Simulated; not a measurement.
# WS2: energy over volume and cell shape

Aim: map the energy of WS2 (P-3m1, No. 164; 6 atoms in the cell) over two coordinates, and find its wells, ridges and stiffness.

Program: an electronic-structure code. Level of theory: DFT LDA, scalar-relativistic, plane waves, PAW. These are calculated values, not measurements.

17 further runs of the same task are left out: 17 set aside as unsound or not needed. Runs told in other sessions of the task aren't counted.

**1. The starting structure**

The structure is trigonal, space group P-3m1 (No. 164). The conventional cell has a = 3.183 Å, b = 3.183 Å, c = 23.669 Å, α = 90.00°, β = 90.00°, γ = 120.00°. W (site symmetry 3m) is surrounded by 6 S at 2.41 Å. S (site symmetry 3m) has 3 W at 2.41 Å in its first shell of neighbours.

Structure file:

```cif
data_structure
_symmetry_space_group_name_H-M 'P-3m1'
_symmetry_Int_Tables_number 164
_cell_length_a 3.1832
_cell_length_b 3.1832
_cell_length_c 23.6688
_cell_angle_alpha 90.000
_cell_angle_beta 90.000
_cell_angle_gamma 120.000
_cell_volume 207.70
loop_
_atom_site_label
_atom_site_type_symbol
_atom_site_symmetry_multiplicity
_atom_site_Wyckoff_symbol
_atom_site_fract_x
_atom_site_fract_y
_atom_site_fract_z
_atom_site_occupancy
W1 W 2 d 0.33333 0.66667 0.63732 1
S1 S 2 d 0.33333 0.66667 0.29682 1
S2 S 2 d 0.66667 0.33333 0.57144 1
```

Source of the structure: the Materials Project (structure only).

**2. Quick check of gap, pressure and forces**

File input.yaml:

```yaml
crystal:
  lattice:
    - [3.1832085602, 0.0, 0.0]
    - [-1.5916042801, 2.7567394786, 0.0]
    - [0.0, 0.0, 23.66876325]
  atoms:
    - { symbol: W, position: [0.33333333, 0.66666667, 0.63731754] }
    - { symbol: W, position: [0.66666667, 0.33333333, 0.36268246] }
    - { symbol: S, position: [0.33333333, 0.66666667, 0.29681611] }
    - { symbol: S, position: [0.66666667, 0.33333333, 0.57144183] }
    - { symbol: S, position: [0.33333333, 0.66666667, 0.42855817] }
    - { symbol: S, position: [0.66666667, 0.33333333, 0.70318389] }
basis:
  ecutwfc: 420
kpoints:
  mp_grid: { grid: [6, 6, 1] }
hamiltonian:
  xc: lda
  pseudopotentials: { kind: paw, paw: { folder: soft_1 } }
scf:
  occupations: { method: gaussian, width: 0.1 }
output:
  forces: true
  stress: true
  eigenvalues: true
```

Command:

```
> dft run input.yaml --threads 2 --pin off --max-ram 4096MiB --backend cpu --events-out ev --progress --plain --runs-dir out
```

What it wrote, shortened:

```text
[...]
SCF converged after 11 iterations
Free energy (F): -23744.839284 eV
[...]
E sigma→0 (E₀):  -23744.839284 eV
Fermi energy:    3.639352 eV
[...]
--- Forces (eV/Å), atoms counted from 1 ---
  atom   1  W      0.00000000     0.00000000     0.00329711
  atom   2  W      0.00000000    -0.00000000    -0.00329711
  atom   3  S      0.00000000     0.00000000     0.38560514
  atom   4  S      0.00000000    -0.00000000     0.29663168
  atom   5  S     -0.00000000     0.00000000    -0.29663168
  atom   6  S     -0.00000000    -0.00000000    -0.38560514
[...]
--- Stress (GPa, compression-positive) ---
       -3.421345      -0.000000       0.000000
       -0.000000      -3.421345       0.000000
        0.000000       0.000000      -2.070469
  P = ⅓ Tr σ = -2.9711 GPa (-29.711 kbar)
--- Band table (eV; the first three rows and the last of 7) ---
[...]
```

It took 3.6 s on 2 threads of Arm Neoverse N1, shared host; peak memory 0.41 GiB.

The probe gives pressure -3.0 GPa, largest force 0.39 eV/Å, gap on this mesh 1.43 eV. By this gap the next run takes a mesh of 12×12×2 and a smearing of 0.02 eV.

(Part 1 of 4 ends here.)
